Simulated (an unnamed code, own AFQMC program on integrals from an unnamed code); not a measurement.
# TaO₂ (quartet): quantum Monte Carlo beside coupled cluster at distance Ta1–O2 = 2.916 Å, def2-SVP

Aim: compute TaO₂ (quartet) with auxiliary-field quantum Monte Carlo on the same integrals as coupled cluster, and set the energies side by side.

Computed with the unnamed code, Gaussian basis, and an in-house AFQMC program on its integrals; all values are calculated. Level: def2-SVP, frozen cores.

To be run: PBE (unrestricted); CCSD(T) on UHF; r2SCAN (unrestricted); PBE0 (unrestricted); B3LYP (unrestricted); CCSDT(Q) on UHF; wB97M-V (unrestricted); B2PLYP (unrestricted); Phaseless AFQMC, CISD trial on UHF; CCSD(T) on ROHF; CCSDT(Q) on ROHF; Phaseless AFQMC, CISD trial on ROHF; Phaseless AFQMC, single-determinant trial on ROHF.

11 further runs of the same task are left out: 3 that didn't finish, 8 set aside as unsound or not needed.

## Step 1: The geometry

The geometry derives from a PBE0/def2-TZVP stationary point (not a proven minimum). One bond is set to the value named and the two fragments are kept rigid. No spin-orbit coupling is included. Elements past krypton take def2 core potentials.

3 atoms, charge 0, spin multiplicity 4.

Atoms are counted from 1 here; the program's logs count them from 0.

Bond lengths: Ta1–O3 1.795 Å.

## Step 2: PBE (unrestricted)

in.yaml

```yaml
crystal:
  periodic: [false, false, false]
  atoms:
    - {symbol: Ta, position_ang: [0.000000, 0.000000, 0.373733]}
    - {symbol: O, position_ang: [0.000000, 0.000000, -2.542267]}
    - {symbol: O, position_ang: [0.000000, 0.000000, 2.168533]}
basis:
  gaussian: {orbitals: def2-SVP}
magnetization: {spin_polarized: true, initial_magnetization: 3}
hamiltonian: {xc: {name: PBE}}
output: {orbitals: {seedname: orbitals}}
```

On the command line:

```sh
> dft run in.yaml --threads 1 --pin off --events-out ev --progress --plain --max-ram 5632MiB --backend cpu
```

Standard output:

```text
Functional definition: PBE
  name "PBE"
  cite "Perdew, Burke & Ernzerhof, Phys. Rev. Lett. 77, 3865 (1996) doi:10.1103/PhysRevLett.77.3865"
  parent pbe
  parameter kappa = 0.804
  parameter beta = 0.06672455060314922
  exchange = pbe_x(kappa = kappa, mu = beta*pi^2/3)
  correlation = pbe_c(beta = beta)
590 factors; their error is unknown
mean field evaluation 1: about -5618.9365 eV, gradient 5.8e1 eV
mean field evaluation 2: about -5185.5088 eV, gradient 2.1e2 eV
mean field evaluation 4: about -5423.6049 eV, gradient 1.0e2 eV
mean field evaluation 8: about -5634.0612 eV, gradient 3.8e-1 eV
mean field evaluation 16: about -5634.0367 eV, gradient 3.9e-1 eV
mean field evaluation 32: about -5634.0389 eV, gradient 1.0e-5 eV
mean field evaluation 64: about -5632.0312 eV, gradient 8.7e-2 eV
mean field evaluation 96: about -5632.3133 eV, gradient 2.7e-1 eV
mean field evaluation 128: about -5634.0360 eV, gradient 1.6e-6 eV
mean field evaluation 160: about -5633.9546 eV, gradient 5.0e-1 eV
mean field evaluation 192: about -5632.0702 eV, gradient 1.1e1 eV
mean field evaluation 224: about -5632.2585 eV, gradient 1.0e1 eV
mean field evaluation 256: about -5634.0381 eV, gradient 4.5e-2 eV
mean field evaluation 288: about -5634.0389 eV, gradient 6.1e-6 eV
mean field -5634.03894765 eV, -207.0471124372 hartree, gradient 6.1e-6 eV, S^2 3.787622; 19 other end points of the search recorded, 0 dependent functions left out
reference -5634.03899186 eV, -207.0471140620 hartree; 16, 13 occupied and 44, 47 virtual orbitals, 590 factors
Total energy: -5634.03899186 eV, -207.0471140620 hartree
```

Run time: 29 s. Hardware: 1 thread of AMD EPYC 7R13 (Zen 3), shared host; peak memory 1.7 GiB.

From the report: ⟨S²⟩ of the determinant 3.788 (pure quartet: 3.75).

## Step 3: CCSD(T) on UHF

Changes to in.yaml since step 2:

```diff
@@ -9,3 +9,2 @@
 magnetization: {spin_polarized: true, initial_magnetization: 3}
-hamiltonian: {xc: {name: PBE}}
-output: {orbitals: {seedname: orbitals}}
+correlation: {method: ccsd_t, electrons: outside_noble_gas, hamiltonian_folder: ham}
```

On the command line:

```sh
> dft run in.yaml --threads 1 --pin off --events-out ev --progress --plain --max-ram 16896MiB --backend cuda --devices 0, --max-vram 18GiB
```

Standard output, cut to the lines that bear on the results:

```text
Functional definition: HF
  name "HF"
  cite "Fock, Z. Phys. 61, 126 (1930) doi:10.1007/BF01340294"
  parent pbe
[...]
569 factors; integrals over basis functions are off by at most 8.2e-4 eV
[...]
mean field -5601.39273696 eV, -205.8473863230 hartree, gradient 3.8e-6 eV, S^2 4.355730; 58 other end points of the search recorded, 0 dependent functions left out
determinant -5601.39273696 eV, -205.8473863230 hartree, with singles and doubles -5612.87845966 eV, -206.2694788470 hartree
determinant -5601.39078662 eV, -205.8473146493 hartree, with singles and doubles -5612.85313932 eV, -206.2685483416 hartree
determinant -5601.37709718 eV, -205.8468115715 hartree, with singles and doubles -5613.37050779 eV, -206.2875612821 hartree
determinant -5601.37687215 eV, -205.8468033019 hartree, with singles and doubles -5613.37023243 eV, -206.2875511627 hartree
[...]
determinant -5601.39078662 eV, -205.8473146493 hartree, with singles and doubles -5612.90774059 eV, -206.2705549011 hartree
determinant -5601.37709718 eV, -205.8468115715 hartree, with singles and doubles -5613.44244356 eV, -206.2902048727 hartree
determinant -5601.37687215 eV, -205.8468033019 hartree, with singles and doubles -5613.44200730 eV, -206.2901888405 hartree
determinant -5601.37685864 eV, -205.8468028053 hartree, with singles and doubles -5613.44196660 eV, -206.2901873448 hartree
6 core orbitals not correlated: weight in the atoms' cores, before any rotation towards them, 0.974 or more for the frozen orbitals, at most 0.022 for the correlated occupied ones
reference -5601.37709718 eV, -205.8468115715 hartree; 10, 7 occupied and 44, 47 virtual orbitals, 569 factors
second order -11.63830685 eV of doubles, -0.00000000 eV of singles
cycle   1  -12.06534570 eV  change    6.8e-7 eV  update   6.1e-6
perturbative correction -0.60330561 eV, -0.0221710721 hartree
Total energy: -5614.04574848 eV, -206.3123759198 hartree
```

It took 67 s on 1 × NVIDIA H100 80GB HBM3 with 1 thread of AMD EPYC 7R13 (Zen 3), shared host; peak host memory 1.7 GiB.

From the report: ⟨S²⟩ of the determinant 4.104 (pure quartet: 3.75); correlation -12.6687 eV; T1 0.065; largest double amplitude 0.08.

This run also writes the integrals to the folder ham.

## Step 4: r2SCAN (unrestricted)

Changes to in.yaml since step 3:

```diff
@@ -9,2 +9,2 @@
 magnetization: {spin_polarized: true, initial_magnetization: 3}
-correlation: {method: ccsd_t, electrons: outside_noble_gas, hamiltonian_folder: ham}
+hamiltonian: {xc: {name: r2SCAN}}
```

On the command line:

```sh
> dft run in.yaml --threads 1 --pin off --events-out ev --progress --plain --max-ram 5632MiB --backend cpu
```

Standard output, cut to the lines that bear on the results:

```text
Functional definition: r2SCAN
  name "r2SCAN"
  cite "Furness, Kaplan, Ning, Perdew & Sun, J. Phys. Chem. Lett. 11, 8208 (2020) doi:10.1021/acs.jpclett.0c02405"
  cite "Furness, Kaplan, Ning, Perdew & Sun, J. Phys. Chem. Lett. 11, 9248 (2020) doi:10.1021/acs.jpclett.0c03077"
  parent r2scan
[...]
590 factors; their error is unknown
[...]
mean field -5635.88063741 eV, -207.1147932878 hartree, gradient 2.5e-6 eV, S^2 3.884161; 17 other end points of the search recorded, 0 dependent functions left out
reference -5635.88066181 eV, -207.1147941843 hartree; 16, 13 occupied and 44, 47 virtual orbitals, 590 factors
Total energy: -5635.88066181 eV, -207.1147941843 hartree
```

Run time: 70 s. Hardware: 1 thread of AMD EPYC 7R13 (Zen 3), shared host; peak memory 1.7 GiB.

From the report: ⟨S²⟩ of the determinant 3.884 (pure quartet: 3.75).

## Step 5: PBE0 (unrestricted)

Changes to in.yaml since step 4:

```diff
@@ -9,2 +9,3 @@
 magnetization: {spin_polarized: true, initial_magnetization: 3}
-hamiltonian: {xc: {name: r2SCAN}}
+hamiltonian: {xc: {name: PBE0}}
+output: {orbitals: {seedname: orbitals}}
```

Launched as before.

Standard output, cut to the lines that bear on the results:

```text
Functional definition: PBE0
  name "PBE0"
  cite "Adamo & Barone, J. Chem. Phys. 110, 6158 (1999) doi:10.1063/1.478522"
  cite "Perdew, Burke & Ernzerhof, Phys. Rev. Lett. 77, 3865 (1996) doi:10.1103/PhysRevLett.77.3865"
  parent pbe
[...]
569 factors; integrals over basis functions are off by at most 8.2e-4 eV
[...]
mean field -5632.16356821 eV, -206.9781935142 hartree, gradient 4.4e-6 eV, S^2 3.806691; 7 other end points of the search recorded, 0 dependent functions left out
reference -5632.16360237 eV, -206.9781947695 hartree; 16, 13 occupied and 44, 47 virtual orbitals, 569 factors
Total energy: -5632.16360237 eV, -206.9781947695 hartree
```

Wall time 13 s (1 thread of AMD EPYC 7R13 (Zen 3), shared host); peak memory 1.7 GiB.

From the report: ⟨S²⟩ of the determinant 3.807 (pure quartet: 3.75).

## Step 6: B3LYP (unrestricted)

Changes to in.yaml since step 5:

```diff
@@ -9,3 +9,2 @@
 magnetization: {spin_polarized: true, initial_magnetization: 3}
-hamiltonian: {xc: {name: PBE0}}
-output: {orbitals: {seedname: orbitals}}
+hamiltonian: {xc: {name: B3LYP}}
```

Same command.

Standard output, cut to the lines that bear on the results:

```text
Functional definition: B3LYP
  name "B3LYP"
  cite "Stephens, Devlin, Chabalowski & Frisch, J. Phys. Chem. 98, 11623 (1994) doi:10.1021/j100096a001"
  cite "Becke, Phys. Rev. A 38, 3098 (1988) doi:10.1103/PhysRevA.38.3098"
  cite "Lee, Yang & Parr, Phys. Rev. B 37, 785 (1988) doi:10.1103/PhysRevB.37.785"
  cite "Vosko, Wilk & Nusair, Can. J. Phys. 58, 1200 (1980) doi:10.1139/p80-159"
[...]
569 factors; integrals over basis functions are off by at most 8.2e-4 eV
[...]
mean field -5637.63318041 eV, -207.1791980552 hartree, gradient 5.4e-6 eV, S^2 3.790308; 6 other end points of the search recorded, 0 dependent functions left out
reference -5637.63340288 eV, -207.1792062306 hartree; 16, 13 occupied and 44, 47 virtual orbitals, 569 factors
Total energy: -5637.63340288 eV, -207.1792062306 hartree
```

It took 14 s on 1 thread of AMD EPYC 7R13 (Zen 3), shared host; peak memory 1.7 GiB.

From the report: ⟨S²⟩ of the determinant 3.790 (pure quartet: 3.75).

## Step 7: CCSDT(Q) on UHF

Changes to in.yaml since step 6:

```diff
@@ -9,2 +9,2 @@
 magnetization: {spin_polarized: true, initial_magnetization: 3}
-hamiltonian: {xc: {name: B3LYP}}
+correlation: {method: ccsdt_q, electrons: outside_noble_gas}
```

On the command line:

```sh
> dft run in.yaml --threads 1 --pin off --events-out ev --progress --plain --max-ram 16896MiB --backend cuda --devices 0, --max-vram 18GiB
```

Standard output, cut to the lines that bear on the results:

```text
Functional definition: HF
  name "HF"
  cite "Fock, Z. Phys. 61, 126 (1930) doi:10.1007/BF01340294"
  parent pbe
[...]
1041 factors; integrals over basis functions are off by at most 1.7e-7 eV
[...]
mean field -5601.39291793 eV, -205.8473929735 hartree, gradient 3.7e-6 eV, S^2 4.355744; 70 other end points of the search recorded, 0 dependent functions left out
determinant -5601.39291793 eV, -205.8473929735 hartree, with singles and doubles -5612.87871555 eV, -206.2694882508 hartree
determinant -5601.39096378 eV, -205.8473211597 hartree, with singles and doubles -5612.85337111 eV, -206.2685568595 hartree
determinant -5601.37729250 eV, -205.8468187495 hartree, with singles and doubles -5613.37075324 eV, -206.2875703020 hartree
determinant -5601.37705820 eV, -205.8468101390 hartree, with singles and doubles -5613.37045790 eV, -206.2875594485 hartree
[...]
determinant -5601.37729250 eV, -205.8468187495 hartree, with singles and doubles -5613.44267958 eV, -206.2902135465 hartree
determinant -5601.37705820 eV, -205.8468101390 hartree, with singles and doubles -5613.44220920 eV, -206.2901962601 hartree
determinant -5601.37704700 eV, -205.8468097277 hartree, with singles and doubles -5613.44218037 eV, -206.2901952010 hartree
6 core orbitals not correlated: weight in the atoms' cores, before any rotation towards them, 0.974 or more for the frozen orbitals, at most 0.022 for the correlated occupied ones
reference -5601.37729250 eV, -205.8468187495 hartree; 10, 7 occupied and 44, 47 virtual orbitals, 1041 factors
second order -11.63836329 eV of doubles, -0.00000000 eV of singles
cycle   1  -10.81238254 eV  change    8.3e-1 eV  update   2.4e-1
[...]
cycle  24  -12.75778774 eV  change   -7.1e-7 eV  update   4.9e-7
perturbative correction -0.08774437 eV, -0.0032245459 hartree
Total energy: -5614.22282461 eV, -206.3188833475 hartree
```

Wall time 93 s (1 × NVIDIA H100 80GB HBM3 with 1 thread of AMD EPYC 7R13 (Zen 3), shared host); peak host memory 1.7 GiB.

From the report: ⟨S²⟩ of the determinant 4.104 (pure quartet: 3.75); correlation -12.8455 eV; T1 0.071; largest double amplitude 0.09.

## Step 8: wB97M-V (unrestricted)

Changes to in.yaml since step 7:

```diff
@@ -9,2 +9,3 @@
 magnetization: {spin_polarized: true, initial_magnetization: 3}
-correlation: {method: ccsdt_q, electrons: outside_noble_gas}
+hamiltonian: {xc: {name: wB97M-V}}
+output: {orbitals: {seedname: orbitals}}
```

On the command line:

```sh
> dft run in.yaml --threads 1 --pin off --events-out ev --progress --plain --max-ram 5632MiB --backend cpu
```

Standard output, cut to the lines that bear on the results:

```text
Functional definition: wB97M-V
  name "wB97M-V"
  cite "Mardirossian & Head-Gordon, J. Chem. Phys. 144, 214110 (2016) doi:10.1063/1.4952647"
  cite "Becke, J. Chem. Phys. 107, 8554 (1997) doi:10.1063/1.475007"
  cite "Vydrov & Van Voorhis, J. Chem. Phys. 133, 244103 (2010) doi:10.1063/1.3521275"
  # Of w^i u^j: cxij and so on, Table III.
[...]
  gx(w, u) = 1 - cx + cx01*u + cx10*w
  gss(w, u) = css00 + css04*u^4 + css10*w + css20*w^2 + css43*w^4*u^3
  gos(w, u) = cos00 + cos10*w + (cos20 + cos21*u)*w^2 + (cos60 + cos61*u)*w^6
[...]
      + integral(e_c_pw_mod_opposite_spin*gos(b97_w_opposite, b97_u_opposite)) + vv10(b, c)
569 factors; integrals over basis functions are off by at most 8.2e-4 eV
124 factors; integrals over basis functions are off by at most 1.7e-4 eV
[...]
mean field -5633.20535893 eV, -207.0164786168 hartree, gradient 4.6e-6 eV, S^2 3.811004; 6 other end points of the search recorded, 0 dependent functions left out
reference -5633.20541102 eV, -207.0164805311 hartree; 16, 13 occupied and 44, 47 virtual orbitals, 569 factors
Total energy: -5633.20541102 eV, -207.0164805311 hartree
```

It took 89 s on 1 thread of AMD EPYC 7R13 (Zen 3), shared host; peak memory 1.7 GiB.

From the report: ⟨S²⟩ of the determinant 3.811 (pure quartet: 3.75).

## Step 9: B2PLYP (unrestricted)

Changes to in.yaml since step 8:

```diff
@@ -9,3 +9,3 @@
 magnetization: {spin_polarized: true, initial_magnetization: 3}
-hamiltonian: {xc: {name: wB97M-V}}
-output: {orbitals: {seedname: orbitals}}
+hamiltonian: {xc: {name: B2PLYP}}
+correlation: {electrons: outside_noble_gas}
```

Same command.

Standard output, cut to the lines that bear on the results:

```text
Functional definition: B2PLYP
  name "B2PLYP"
  cite "Grimme, J. Chem. Phys. 124, 034108 (2006) doi:10.1063/1.2148954"
  cite "Becke, Phys. Rev. A 38, 3098 (1988) doi:10.1103/PhysRevA.38.3098"
  cite "Lee, Yang & Parr, Phys. Rev. B 37, 785 (1988) doi:10.1103/PhysRevB.37.785"
[...]
569 factors; integrals over basis functions are off by at most 8.2e-4 eV
[...]
mean field -5624.30072995 eV, -206.6892395376 hartree, gradient 2.3e-10 eV, S^2 3.858468; 8 other end points of the search recorded, 0 dependent functions left out
6 core orbitals not correlated: weight in the atoms' cores, before any rotation towards them, 0.984 or more for the frozen orbitals, at most 0.013 for the correlated occupied ones
reference -5624.30087155 eV, -206.6892447413 hartree; 10, 7 occupied and 44, 47 virtual orbitals, 569 factors
second order -16.21608773 eV of doubles, -0.00000000 eV of singles
Total energy: -5628.67921524 eV, -206.8501459041 hartree
```

Wall time 34 s (1 thread of AMD EPYC 7R13 (Zen 3), shared host); peak memory 1.7 GiB.

From the report: ⟨S²⟩ of the determinant 3.858 (pure quartet: 3.75).

## Step 10: Phaseless AFQMC, CISD trial on UHF

It reads the integrals that the CCSD(T) run on this determinant wrote.

On the command line:

```sh
> afqmc ham --method phaseless --trial cisd --walkers 4000 --populations 20 --least-time 60 --time-step 0.005 --steps-per-block 50 --equilibration-blocks 40 --max-blocks 4000 --target-error 0.00049 --factor-cut 1e-05 --start spin_pure --seed 5839 --release-times 0.24,0.6,1.2,1.8,2.6 --release-step 0.04 --release-every 4 --taylor-order 6
```

Standard output:

```text
orbitals 54  electrons 10 7  factors 423 of 569
reference energy -205.84681157 Eh
CCSD correlation -0.44339369 Eh in 25 cycles, weight of the determinant in the CISD state 0.7277
energy of the start -206.257613 Eh
 block  time / (1/Eh)  mean weight  energy / Eh
     1     0.250  1.0007  -206.270930
     2     0.500  1.0001  -206.285458
     3     0.750  1.0000  -206.295204
     4     1.000  1.0001  -206.301175
     5     1.250  1.0001  -206.304291
     6     1.500  1.0003  -206.306691
     7     1.750  0.9999  -206.308164
     8     2.000  0.9997  -206.310375
     9     2.250  0.9998  -206.313369
    10     2.500  0.9997  -206.311941
    13     3.250  1.0000  -206.313228
    16     4.000  0.9999  -206.310014
    19     4.750  0.9999  -206.313503
    22     5.500  0.9997  -206.314537
    25     6.250  0.9998  -206.315354
    28     7.000  1.0001  -206.314801
    31     7.750  1.0001  -206.313372
    34     8.500  1.0006  -206.313259
    37     9.250  0.9999  -206.314159
    40    10.000  1.0002  -206.314753
    43    10.750  0.9998  -206.312612
    46    11.500  1.0001  -206.314743
    49    12.250  0.9999  -206.327860
    52    13.000  0.9996  -206.315369
    55    13.750  1.0002  -206.313381
    58    14.500  0.9999  -206.312903
    61    15.250  0.9999  -206.310003
    64    16.000  1.0005  -206.310130
    67    16.750  1.0003  -206.310858
    70    17.500  1.0002  -206.311128
    73    18.250  1.0001  -206.317745
    76    19.000  0.9997  -206.314195
    79    19.750  0.9999  -206.314632
    82    20.500  0.9990  -206.313237
    85    21.250  1.0004  -206.317632
    88    22.000  0.9998  -206.314176
    91    22.750  1.0000  -206.311460
    94    23.500  1.0002  -206.305896
    97    24.250  0.9995  -206.307416
   100    25.000  1.0002  -206.313244
   103    25.750  1.0000  -206.310906
   106    26.500  0.9998  -206.312012
   109    27.250  1.0000  -206.307853
   112    28.000  1.0000  -206.312538
   115    28.750  1.0008  -206.309705
   118    29.500  1.0001  -206.309586
   121    30.250  1.0006  -206.310434
   124    31.000  1.0006  -206.316036
   127    31.750  0.9989  -206.309988
   130    32.500  1.0001  -206.312855
   133    33.250  1.0004  -206.313857
   136    34.000  0.9987  -206.308153
error from the spread of 20 populations
released: time / (1/Eh)  energy / Eh  error  mean overlap
  0.24  -206.313122  0.000463  1.0003
  0.60  -206.313871  0.000469  1.0030
  1.20  -206.315740  0.000623  1.0006
  1.80  -206.316634  0.001048  0.9875
  2.60  -206.315314  0.001815  0.9792
energy -206.312395 +/- 0.000447 Eh
```

Hardware: 1 × NVIDIA H100 80GB HBM3 with 2 threads of AMD EPYC 7R13 (Zen 3), shared host.

Energy -5614.0463 ± 0.0122 eV. Caveats: constraint bias not in the error.

## Step 11: CCSD(T) on ROHF

Changes to in.yaml since step 9:

```diff
@@ -8,4 +8,3 @@
   gaussian: {orbitals: def2-SVP}
-magnetization: {spin_polarized: true, initial_magnetization: 3}
-hamiltonian: {xc: {name: B2PLYP}}
-correlation: {electrons: outside_noble_gas}
+magnetization: {spin_polarized: false, initial_magnetization: 3}
+correlation: {method: ccsd_t, electrons: outside_noble_gas, hamiltonian_folder: ham}
```

On the command line:

```sh
> dft run in.yaml --threads 1 --pin off --events-out ev --progress --plain --max-ram 16896MiB --backend cuda --devices 0, --max-vram 18GiB
```

Standard output, cut to the lines that bear on the results:

```text
Functional definition: HF
  name "HF"
  cite "Fock, Z. Phys. 61, 126 (1930) doi:10.1007/BF01340294"
  parent pbe
[...]
569 factors; integrals over basis functions are off by at most 8.2e-4 eV
[...]
mean field -5601.02470062 eV, -205.8338612370 hartree, gradient 3.8e-6 eV, S^2 3.750000; 36 other end points of the search recorded, 0 dependent functions left out
[...]
determinant -5601.02470062 eV, -205.8338612370 hartree, with singles and doubles -5612.89167503 eV, -206.2699645025 hartree
determinant -5600.93005126 eV, -205.8303829371 hartree, with singles and doubles -5613.28949939 eV, -206.2845842783 hartree
determinant -5600.92967086 eV, -205.8303689578 hartree, with singles and doubles -5613.28902334 eV, -206.2845667837 hartree
determinant -5600.92962694 eV, -205.8303673437 hartree, with singles and doubles -5613.28896860 eV, -206.2845647721 hartree
[...]
determinant -5600.92962694 eV, -205.8303673437 hartree, with singles and doubles -5613.33090239 eV, -206.2861058105 hartree
determinant -5600.86816755 eV, -205.8281087525 hartree, with singles and doubles -5613.30306052 eV, -206.2850826406 hartree
determinant -5600.86813893 eV, -205.8281077009 hartree, with singles and doubles -5613.30334501 eV, -206.2850930955 hartree
unrestricted determinant -5601.39273696 eV, -205.8473863230 hartree, S^2 4.3557
6 core orbitals not correlated: weight in the atoms' cores, before any rotation towards them, 0.979 or more for the frozen orbitals, at most 0.018 for the correlated occupied ones
reference -5600.93005126 eV, -205.8303829371 hartree; 10, 7 occupied and 44, 47 virtual orbitals, 569 factors
second order -12.41283096 eV of doubles, -0.08585267 eV of singles
cycle   1  -12.40132798 eV  change   -2.9e-6 eV  update   3.7e-6
perturbative correction -0.68893249 eV, -0.0253178022 hartree
Total energy: -5614.02031174 eV, -206.3114411368 hartree
```

Run time: 46 s. Hardware: 1 × NVIDIA H100 80GB HBM3 with 1 thread of AMD EPYC 7R13 (Zen 3), shared host; peak host memory 1.7 GiB.

From the report: correlation -13.0903 eV; T1 0.066; largest double amplitude 0.08.

This run also writes the integrals to the folder ham.

(Part 1 of 2 ends here.)
